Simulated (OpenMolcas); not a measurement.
**Ta²⁺ among point charges: CASSCF levels and susceptibility**

Aim: the splitting of the states of Ta²⁺ in the field of 6 point charges, its lowest levels with spin-orbit coupling and its magnetic susceptibility.

Program: OpenMolcas 26.06. Level of theory: state-averaged CASSCF, spin-orbit coupling by RASSI with atomic mean-field integrals. These are calculated values, not measurements, unless marked.

1 further run of the same task is left out (it didn't finish).

### 1 Starting point

| Item | Value |
| --- | --- |
| Species | Ta²⁺ (tantalum, Z = 73, 71 electrons) |
| Basis | ANO-RCC-VDZP [7s6p4d2f1g], 68 functions |
| Scalar Hamiltonian | DKH2, point nucleus |
| Inactive shells | 1s 2s 2p 3s 3p 3d 4s 4p 4d 4f 5s 5p |
| Active space | 3 electrons in 5 orbitals (5d) |
| Some configurations of this space | 5d3 |
| Orbitals | optimised for each spin and parity, averaged over all roots |

Outer shells as boxes (Hund's rule):

5d3
```
5d [↑ ][↑ ][↑ ][  ][  ]
```

The ion sits among 6 point charges of -1.7 e arranged as a trigonal antiprism (D3d), 1.78 Å from the ion, with a polar angle of 62.4° against the regular 54.74°. The active orbitals were held to one l.

Each step is its own input file, run in one work folder so that later steps find the files of earlier ones. Labels, J, g values, rates, χT and fits are worked out afterwards by a script from the matrices that RASSI stores. The input lists half of the charges; inversion (Group=XYZ) makes the rest.

### 2 Basis and integrals

The input, a.inp:

```
&GATEWAY
Coord
1

Ta 0.0 0.0 0.0
Basis=ANO-RCC-VDZP
Group=XYZ
NoMove
AngMom=0.0 0.0 0.0
AMFI
XField
3 Angstrom 0
0.000000 1.577422 0.824706 -1.700000
1.366088 -0.788711 0.824706 -1.700000
1.366088 0.788711 -0.824706 -1.700000
&SEWARD
```

Command:

```bash
OMP_NUM_THREADS=1 MOLCAS_MEM=1689 MOLCAS_PROJECT=a pymolcas a.inp > a.log
```

The log of the run:

```text
Basis set label: TA.ANO-RCC...7S6P4D2F1G.

      Electronic valence basis set:
      ------------------
      Associated Effective Charge  73.000000 au
      Associated Actual Charge     73.000000 au
      Nuclear Model: Point charge

      Shell  nPrim  nBasis  Cartesian Spherical Contaminant
         s      24       7        X
         p      21       6        X
         d      15       4                 X
         f      11       2                 X
         g       4       1                 X
                  Relativistic Douglas-Kroll-Hess integrals:
                    - DKH order of Hamiltonian: 2
                    - DKH order of Properties : 0
                  Atomic mean-field integrals
```

### 3 Reference wave functions, quartets of even parity, 10 roots

The input, a.inp:

```
&RASSCF
FileOrb=start.orb
Symmetry=1
Spin=4
nActEl=3 0 0
Inactive=15 19
Ras2=5 0
CIRoot=10 10 1
SDav=10
CIMx=300
Iter=120 100
PrWF=0.3
OrbListing=Nothing
MaxOrb=0
SupSym
1
20 4 5 6 7 8 10 11 12 13 14 16 17 18 19 20 23 24 25 26 27
0
>>> COPY $Project.JobIph JOB001
```

start.orb holds the contracted functions of the basis, ordered by shell, or the orbitals of the step before.

The log of the run:

```text
Wave function specifications:
      -----------------------------

      Number of closed shell electrons          68
      Number of electrons in active shells       3
      Max number of holes in RAS1 space          0
      Max nr of electrons in RAS3 space          0
      Number of inactive orbitals               34
      Number of active orbitals                  5
      Number of secondary orbitals              29
      Spin quantum number                      1.5
      State symmetry                             1
Orbital specifications:
      -----------------------

      Symmetry species                           1   2
                                                ag  au
      Frozen orbitals                            0   0
      Inactive orbitals                         15  19
      Active orbitals                            5   0
      RAS1 orbitals                              0   0
      RAS2 orbitals                              5   0
      RAS3 orbitals                              0   0
      Secondary orbitals                        16  13
      Deleted orbitals                           0   0
      Number of basis functions                 36  32
      Number of CSFs                            10
      Number of root(s) required                10
      Iter CI   SX   CI       RASSCF       Energy    max ROT     max BLB   max BLB  Level Ln srch  Step   QN
          iter iter root      energy       change     param      element    value   shift minimum  type update
 Nr of preliminary CI iterations:   1
      Total energies have been shifted. Add               -15000.00 au
        1   1    8    0  -595.36409035    0.00E+00   1.54E-01*  19  29 2 -9.35E-02*  0.00   0.00    SX    NO
        2   1    7    0  -595.40250733   -3.84E-02*  1.70E-02   17  20 2  2.16E-02*  0.00   0.00    SX    NO
        3   1    6    0  -595.40371506   -1.21E-03*  4.59E-03    7  23 2  2.40E-03*  0.00   0.00    SX    NO
        4   1    6    0  -595.40375627   -4.12E-05*  9.52E-04   10  26 2  2.09E-03*  0.00   0.00    SX    NO
        5   1    6    0  -595.40375732   -1.05E-06*  6.55E-04   12  28 2 -2.52E-03*  0.00   0.54    SX   YES
        6   1    6    0  -595.40375682    5.02E-07*  4.28E-04   10  26 2  2.73E-03*  0.00   0.48    SX   YES
        7   1    5    0  -595.40375992   -3.10E-06*  1.30E-04   13  29 2 -1.26E-03*  0.00   0.69    QN   YES
        8   1    4    0  -595.40376074   -8.24E-07*  4.25E-06   13  22 2 -2.35E-06   0.00   1.00    QN   YES
        9   1    3    0  -595.40376074   -4.37E-11   1.20E-06   13  22 2 -5.47E-07   0.00   1.19    QN   YES
      Convergence after  9 iterations
       10   1    3    0  -595.40376074    4.00E-11   1.20E-06   17  27 2 -8.65E-08   0.00   1.19    QN   YES
      Natural orbitals and occupation numbers for root  1
      sym 1:   0.000011   0.999989   1.000000   0.999989   0.000011
      Natural orbitals and occupation numbers for root  2
      sym 1:   0.500003   0.500003   1.000000   0.499997   0.499997
      Natural orbitals and occupation numbers for root  3
      sym 1:   0.543603   0.543603   1.000000   0.456397   0.456397
::    RASSCF root number  1 Total energy: -15595.65276385
::    RASSCF root number  2 Total energy: -15595.47126205
::    RASSCF root number  3 Total energy: -15595.45996207
::    RASSCF root number  4 Total energy: -15595.45996204
::    RASSCF root number  5 Total energy: -15595.43836630
::    RASSCF root number  6 Total energy: -15595.42159476
::    RASSCF root number  7 Total energy: -15595.42159462
::    RASSCF root number  8 Total energy: -15595.27360522
::    RASSCF root number  9 Total energy: -15595.21924831
::    RASSCF root number 10 Total energy: -15595.21924820
```

### 4 CASSCF: doublets of even parity, 40 roots

The input, a.inp:

```
&RASSCF
FileOrb=start.orb
Symmetry=1
Spin=2
nActEl=3 0 0
Inactive=15 19
Ras2=5 0
CIRoot=40 40 1
SDav=40
CIMx=300
Iter=120 100
PrWF=0.3
OrbListing=Nothing
MaxOrb=0
SupSym
1
20 4 5 6 7 8 10 11 12 13 14 16 17 18 19 20 23 24 25 26 27
0
>>> COPY $Project.JobIph JOB002
```

The log of the run:

```text
Wave function specifications:
      -----------------------------

      Number of closed shell electrons          68
      Number of electrons in active shells       3
      Max number of holes in RAS1 space          0
      Max nr of electrons in RAS3 space          0
      Number of inactive orbitals               34
      Number of active orbitals                  5
      Number of secondary orbitals              29
      Spin quantum number                      0.5
      State symmetry                             1
Orbital specifications:
      -----------------------

      Symmetry species                           1   2
                                                ag  au
      Frozen orbitals                            0   0
      Inactive orbitals                         15  19
      Active orbitals                            5   0
      RAS1 orbitals                              0   0
      RAS2 orbitals                              5   0
      RAS3 orbitals                              0   0
      Secondary orbitals                        16  13
      Deleted orbitals                           0   0
      Number of basis functions                 36  32
      Number of CSFs                            40
      Number of root(s) required                40
      Iter CI   SX   CI       RASSCF       Energy    max ROT     max BLB   max BLB  Level Ln srch  Step   QN
          iter iter root      energy       change     param      element    value   shift minimum  type update
 Nr of preliminary CI iterations:   1
      Total energies have been shifted. Add               -15000.00 au
        1   1    5    0  -595.34403597    0.00E+00  -1.06E-02   16  23 1 -5.34E-03*  0.00   0.00    SX    NO
        2   1    6    0  -595.34432013   -2.84E-04*  3.00E-03   19  23 2 -4.90E-03*  0.00   0.00    SX    NO
        3   1    6    0  -595.34433044   -1.03E-05*  1.61E-03   12  30 2 -5.59E-03*  0.00   0.00    SX    NO
        4   1    6    0  -595.34432779    2.65E-06*  1.49E-03   15  32 2  6.23E-03*  0.00   0.00    SX    NO
        5   1    6    0  -595.34432396    3.83E-06*  1.08E-03   15  32 2 -6.82E-03*  0.00   0.48    SX   YES
        6   1    6    0  -595.34434355   -1.96E-05*  3.30E-04   15  32 2  3.11E-03*  0.00   0.69    QN   YES
        7   1    4    0  -595.34434865   -5.10E-06*  3.54E-06   13  27 2  6.26E-06   0.00   1.00    QN   YES
        8   1    3    0  -595.34434865   -4.91E-11   1.28E-06   17  22 2  5.76E-07   0.00   2.50    QN   YES
      Convergence after  8 iterations
        9   1    3    0  -595.34434865    1.82E-12   1.28E-06   10  29 2 -2.12E-07   0.00   2.50    QN   YES
      Natural orbitals and occupation numbers for root  1
      sym 1:   0.003382   0.096713   1.900399   0.997303   0.002204
      Natural orbitals and occupation numbers for root  2
      sym 1:   0.004105   0.096575   1.900275   0.997550   0.001495
      Natural orbitals and occupation numbers for root  3
      sym 1:   0.000927   0.999725   0.998697   0.999725   0.000927
::    RASSCF root number  1 Total energy: -15595.62469552
::    RASSCF root number  2 Total energy: -15595.62469544
::    RASSCF root number  3 Total energy: -15595.60890024
::    RASSCF root number  4 Total energy: -15595.60102536
::    RASSCF root number  5 Total energy: -15595.60102536
::    RASSCF root number  6 Total energy: -15595.56660741
::    RASSCF root number  7 Total energy: -15595.56397776
::    RASSCF root number  8 Total energy: -15595.56397767
::    RASSCF root number  9 Total energy: -15595.44758991
::    RASSCF root number 10 Total energy: -15595.44758977
::    RASSCF root number 11 Total energy: -15595.42671699
::    RASSCF root number 12 Total energy: -15595.41777485
::    RASSCF root number 13 Total energy: -15595.41211623
::    RASSCF root number 14 Total energy: -15595.41211622
::    RASSCF root number 15 Total energy: -15595.40920974
::    RASSCF root number 16 Total energy: -15595.40313542
::    RASSCF root number 17 Total energy: -15595.40313542
::    RASSCF root number 18 Total energy: -15595.39385955
::    RASSCF root number 19 Total energy: -15595.38341188
::    RASSCF root number 20 Total energy: -15595.38341177
::    RASSCF root number 21 Total energy: -15595.37086598
::    RASSCF root number 22 Total energy: -15595.37086588
::    RASSCF root number 23 Total energy: -15595.36541468
::    RASSCF root number 24 Total energy: -15595.36428071
::    RASSCF root number 25 Total energy: -15595.32144038
::    RASSCF root number 26 Total energy: -15595.32144016
::    RASSCF root number 27 Total energy: -15595.22245968
::    RASSCF root number 28 Total energy: -15595.21743094
::    RASSCF root number 29 Total energy: -15595.21743094
::    RASSCF root number 30 Total energy: -15595.18727574
```

(Continued in part 2 of 2.)

Timing: the OpenMolcas run behind this took 11 s of wall time on one thread (processor not recorded).
